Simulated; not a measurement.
# CSO: under pressure, part 2 of 4

The task, for CSO: put it under pressure.

DFT PBE+D3(BJ), scalar-relativistic, plane waves, PAW.

### Step 3. Relaxing at 2.7 GPa

At a set pressure the run lowers the enthalpy E + PV, so the energy alone may rise along the way.

input.yaml reads:

```yaml
crystal:
  lattice:
    - [2.8189419338, 1.6275168843, 1.8786703894]
    - [-2.8189419338, 1.6275168843, 1.8786703894]
    - [0.0, -3.2550337686, 1.8786703895]
  atoms:
    - { symbol: C, position: [0.7998903774, 0.7998903774, 0.7998903774] }
    - { symbol: S, position: [0.5230754294, 0.5230754294, 0.5230754294] }
    - { symbol: O, position: [1.0072341931, 1.0072341931, 1.0072341931] }
basis:
  ecutwfc: 420
kpoints:
  mp_grid: { grid: [6, 6, 6] }
hamiltonian:
  xc: pbe
  dispersion: d3bj
scf:
  occupations: { method: gaussian, width: 0.1 }
output:
  forces: true
  stress: true
  eigenvalues: true
relax:
  adjacent_minimum: "off"
  f_tol: 0.05
  max_steps: 60
  cell: { stress_tol: 0.3, p_target: 2.7 }
```

Run with:

```console
dft run input.yaml --threads 2 --pin off --max-ram 5120MiB --backend cpu --events-out ev --progress --plain --runs-dir out
```

Output:

```text
Warning: RAYON_NUM_THREADS=2 ignored (pool sized by the plan → 2); use --threads N
Engine: dft, x86_64-unknown-linux-gnu
Pseudopotentials: kind: paw
Pseudopotential: C, paw, valence charge 4, recommended cutoff 420 eV (normal), C.paw
Pseudopotential: S, paw, valence charge 6, recommended cutoff 420 eV (normal), S.paw
Pseudopotential: O, paw, valence charge 6, recommended cutoff 420 eV (normal), O.paw
Functional definition: PBE
  parameter kappa = 0.804
  parameter beta = 0.06672455060314922
  exchange = pbe_x(kappa = kappa, mu = beta*pi^2/3)
  correlation = pbe_c(beta = beta)
Crystal: 3 atoms, lattice volume = 51.715 Å³
Basis set: ecut = 420 eV, 1021 PW (Γ), exchange–correlation on 54×54×54 points (8 copies of the dense FFT grid, shifted against one another)
Bands: 12, of which v1, the nominal top of the filled ones, is band 8 counted from 1 (7 counted from 0)
Symmetry: 6 space group operations
Space group: R3m (ITA 160), of the structure as read, at distance tolerance 3.7e-5 Å
k-points: 32 of 216 (time reversal used)
Non-local potential: C, projectors of the file, l = 0: 2, l = 1: 2, l = 2: 1
Non-local potential: S, projectors of the file, l = 0: 2, l = 1: 2, l = 2: 2
Non-local potential: O, projectors of the file, l = 0: 2, l = 1: 2, l = 2: 1
PAW form: soft (Blöchl's): semilocal exchange-correlation on the pseudo side does not see the compensation charge
PAW one-centre angular grid: C, 110 points (default); XC on 64 Gauss nodes
PAW one-centre angular grid: S, 110 points (default); XC on 64 Gauss nodes
PAW one-centre angular grid: O, 110 points (default); XC on 64 Gauss nodes
Initial density: superposition of atomic densities (neutral atoms: chi_scale 0, normalization atom), corrected by the library's trained network
Initial wavefunctions: pseudopotential atomic-orbital guess
Functional: x = pbe(κ = 0.804, μ = 0.2195149727645171), c = pbe(β = 0.06672455060314922)
SCF iter   1: F=—  HF=-1719.768362 eV  |F-HF|=—  |Δ(HF+E_count)|=         —  Δρ=5.32e-3  dr2=2.46e-2  ethr=1.77e-3  ⟨swp⟩=5.4  Hψ=2548  notcnv=0
preconditioner: auto → none  [insulator: Δε(μ)=4.247 eV  Ē_g=11.792 eV  σ=0.100 eV  W_gap=1.00  n_scr=12 (ndim 8)  ℏωp=19.3 eV  f_vac=0.011  D(μ)=0.00/eV (n_scr^D=0)  ε∞_Penn≈3.7]
SCF iter   2: F=—  HF=-1719.765352 eV  |F-HF|=—  |Δ(HF+E_count)|=   3.01e-3  Δρ=4.60e-3  dr2=1.72e-2  ethr=1.54e-4  ⟨swp⟩=2.2  Hψ=897  notcnv=0
SCF iter   3: F=—  HF=-1719.761445 eV  |F-HF|=—  |Δ(HF+E_count)|=   3.91e-3  Δρ=1.01e-3  dr2=3.21e-4  ethr=1.08e-4  ⟨swp⟩=2.1  Hψ=570  notcnv=0
SCF iter   4: F=—  HF=-1719.761830 eV  |F-HF|=—  |Δ(HF+E_count)|=   3.85e-4  Δρ=4.13e-4  dr2=5.62e-5  ethr=2.00e-6  ⟨swp⟩=2.0  Hψ=620  notcnv=0
SCF iter   5: F=—  HF=-1719.762010 eV  |F-HF|=—  |Δ(HF+E_count)|=   1.80e-4  Δρ=4.47e-5  dr2=5.91e-7  ethr=3.51e-7  ⟨swp⟩=2.0  Hψ=641  notcnv=0
SCF iter   6: F=-1719.762012 eV  HF=-1719.762012 eV  |F-HF|=9.77e-9  |Δ(HF+E_count)|=   1.34e-6  Δρ=5.59e-6  dr2=6.14e-9  ethr=6.25e-10  ⟨swp⟩=6.8  Hψ=2185  notcnv=0
SCF 1 converged in 6 iterations: F = -1719.762012 eV  dr2 = 6.14e-9
relax step   1: F+E_penalty+E_count = -1719.76201153 eV  Δ(F+E_penalty+E_count) = +0.000e0 eV  max|allowed force component| = 3.212e-2 eV/Å  Δτ_max = 0.0000 Å  P = +2.594 GPa  Ω = 51.715 Å³  (6 SCF iters, dr2 threshold 1.00e-7 eV, accepted)
Initial density: handed on by an earlier stage of this run
Initial wavefunctions: pseudopotential atomic-orbital guess (no wavefunctions were taken with the density)
iter 1 solved again at ethr=1.67e-6 eV; its pass at ethr=3.10e-3 eV (dr2=2.67e-4 eV) is discarded
SCF iter   1: F=—  HF=-1719.761946 eV  |F-HF|=—  |Δ(HF+E_count)|=         —  Δρ=6.30e-6  dr2=1.00e-8  ethr=1.67e-6  ⟨swp⟩=3.1  Hψ=3619  notcnv=0
eigensolver tolerance schedule: the retry pair's looser diagonalisation over-reported the residual by 26656.28 of it (diagonalisation noise at an unbounded share of the residual, at the tolerance the schedule requests for it); recorded, not acted on — ethr = c·dr2/N_el stays at c = 1.0e-1
preconditioner: auto → none  [insulator: Δε(μ)=4.237 eV  Ē_g=11.805 eV  σ=0.100 eV  W_gap=1.00  n_scr=12 (ndim 8)  ℏωp=19.3 eV  f_vac=0.009  D(μ)=0.00/eV (n_scr^D=0)  ε∞_Penn≈3.7]
SCF iter   2: F=—  HF=-1719.762012 eV  |F-HF|=—  |Δ(HF+E_count)|=   6.54e-5  Δρ=4.15e-6  dr2=4.46e-9  ethr=6.26e-11  ⟨swp⟩=3.5  Hψ=905  notcnv=0
SCF iter   3: F=—  HF=-1719.762012 eV  |F-HF|=—  |Δ(HF+E_count)|=   1.03e-9  Δρ=2.23e-6  dr2=1.11e-9  ethr=2.79e-11  ⟨swp⟩=1.1  Hψ=401  notcnv=0
iter 4 did not close the SCF: its close was put off for the readings that it lacked (scf_convergence_deferred on its scf_iter line)
SCF iter   4: F=-1719.762012 eV  HF=-1719.762012 eV  |F-HF|=5.28e-11  |Δ(HF+E_count)|=   1.22e-9  Δρ=5.43e-7  dr2=9.59e-11  ethr=6.93e-12  ⟨swp⟩=2.0  Hψ=608  notcnv=0
iter 5 did not close the SCF: its close was put off for the readings that it lacked (scf_convergence_deferred on its scf_iter line)
SCF iter   5: F=-1719.762012 eV  HF=-1719.762012 eV  |F-HF|=1.73e-11  |Δ(HF+E_count)|=  2.46e-11  Δρ=2.78e-7  dr2=2.87e-11  ethr=1.00e-12  ⟨swp⟩=1.0  Hψ=384  notcnv=0
SCF iter   6: F=-1719.762012 eV  HF=-1719.762012 eV  |F-HF|=2.27e-12  |Δ(HF+E_count)|=  8.19e-12  Δρ=1.21e-7  dr2=4.46e-12  ethr=1.00e-12  ⟨swp⟩=2.5  Hψ=1154  notcnv=0
SCF 2 converged in 6 iterations: F = -1719.762012 eV  dr2 = 4.46e-12
relax step   2: F+E_penalty+E_count = -1719.76201153 eV  Δ(F+E_penalty+E_count) = -1.375e-9 eV  max|allowed force component| = 3.220e-2 eV/Å  Δτ_max = 0.0000 Å  P = +2.594 GPa  Ω = 51.715 Å³  stress off target by 2.32e-1 GPa  SCF on the basis re-selected at this cell (its energy is not comparable with the rows above)  (6 SCF iters)
basis re-selected at this cell: Δ(F+E_penalty+E_count) = -1.375e-9 eV, ΔP = -0.000 GPa vs the last step (what re-selecting the basis moved, of the pressure what is left beyond the Pulay correction that the steps carried, after the strain that the cell walked since its last selection, with what the two solves' SCF thresholds leave and, on support functions, any second-order correction that the steps lacked; it is no measure of the basis error at this ecutwfc). This SCF's stress stands 2.32e-1 GPa from its target on what of the cell is left free (relax.cell.stress_tol is 3.00e-1 GPa) and its largest allowed force component is 3.22e-2 eV/Å (relax.f_tol is 5.00e-2 eV/Å): within both
SCF converged after 6 iterations
Free energy (F): -1719.762012 eV
Harris-Foulkes:  -1719.762012 eV  (|F-HF|=2.27e-12)
Internal energy: -1719.762012 eV  (E = F + TS)
E sigma→0 (E₀):  -1719.762012 eV
Fermi energy:    3.363519 eV
--- Per-component energies (eV) ---
  E_band       = -95.040539
  E_kinetic    = 366.981679
  E_local      = -833.586600  (includes V_loc(G=0)·N_el)
  E_nonlocal   = 105.804502
  E_hartree    = 274.761375
  E_xc         = -215.474240
  E_vxc        = -236.198450  (∫ρ·V_xc dr)
  E_paw        = -857.804607  (= ΣΔE_a)
  E_vpaw       = -47.566870  (= ΣTr[D̂ρ^β])
  E_aug_tail   = 0.002434  (compensation charges beyond the density's cutoff)
  E_ewald      = -560.024840
  E_disp       = -0.421715  (pairwise vdW)
  E_smearing   = -0.000000  (= −TS)
  E_closure    = -0.000000  (closes the sum)
  Σ components = -1719.762012   (vs F -1719.762012, Δ=0.00e0)
--- Forces (eV/Å), atoms counted from 1 ---
  atom   1  C      0.00000000     0.00000000     0.01111642
  atom   2  S     -0.00000000     0.00000000     0.02108306
  atom   3  O     -0.00000000    -0.00000000    -0.03219938
  max |Σ_I F_I| component: 9.71e-8 eV/Å
--- Stress (GPa, compression-positive) ---
        2.657001       0.000000       0.000000
        0.000000       2.657001      -0.000000
        0.000000      -0.000000       2.467903
  P = ⅓ Tr σ = 2.5940 GPa (25.940 kbar)
--- Band table (eV; the first three rows and the last of 32) ---
  k-point 0: bands = ["-20.4035", "-12.5697", "-5.8931", "-3.0664", "-3.0664", "-2.7649", "0.8640", "0.8640", "5.4816", "5.4816", "7.3201", "10.2724"]
  k-point 1: bands = ["-20.3932", "-12.5601", "-5.7723", "-3.3272", "-3.0726", "-2.8862", "0.6691", "0.9550", "5.5126", "5.7828", "7.9503", "10.2331"]
  k-point 2: bands = ["-20.3723", "-12.5411", "-5.4389", "-3.9236", "-3.1081", "-3.0839", "0.3316", "1.1450", "5.5702", "6.4288", "9.1877", "10.2725"]
  k-point 31: bands = ["-20.3052", "-12.2457", "-5.3605", "-3.8922", "-3.8922", "-3.8053", "0.0054", "0.0054", "7.1081", "7.1081", "8.3361", "11.6865"]
--- Relaxed structure (1 steps of the walk, 1 accepted, 1 SCFs on fresh bases) ---
  F+E_penalty+E_count = -1719.76201153 eV   max|allowed force component| = 3.220e-2 eV/Å   (the final SCF, on the basis selected at the relaxed cell)
  cell:  # Å, volume = 51.7146 Å³
    - [2.818941933791899, 1.6275168843239158, 1.8786703894166668]
    - [-2.818941933791899, 1.6275168843239158, 1.8786703894166668]
    - [0.0, -3.2550337685901156, 1.8786703894666668]
  atoms:
    - { symbol: C, position: [0.7998903774, 0.7998903774, 0.7998903774] }
    - { symbol: S, position: [0.5230754294, 0.5230754294, 0.5230754294] }
    - { symbol: O, position: [1.0072341931, 1.0072341931, 1.0072341930999997] }
```

Wall time 3.3 s (2 threads of AMD EPYC 7R43 (Zen 3), shared host); peak memory 0.39 GiB.

Step by step:

```csv
step,energy from step 1 (eV/cell),largest force component (eV/Å),pressure (GPa),volume (Å³)
1,0.0000,0.0321,2.59,51.71
2,0.0000,0.0322,2.59,51.71
```

Step 1 is the start. Step 2 repeats the geometry before it on a plane-wave basis chosen anew for that cell, so its energy need not be comparable with the rows above.

Lengths and angles in the start's conventional setting:

«Before» is this run's own start.

|  | before | after | change |
| --- | --- | --- | --- |
| a (Å) | 5.638 | 5.638 | 0.0 % |
| b (Å) | 5.638 | 5.638 | 0.0 % |
| c (Å) | 5.636 | 5.636 | 0.0 % |
| volume (Å³/atom) | 17.24 | 17.24 | 0.0 % |
| shortest distance (Å) | 1.169 | 1.169 | 0.0 % |
| space group (0.01 Å) | R3m | R3m | same |

The run keeps the 6 symmetry operations of the start, so it could not have lowered the symmetry.

[end of part 2 of 4]
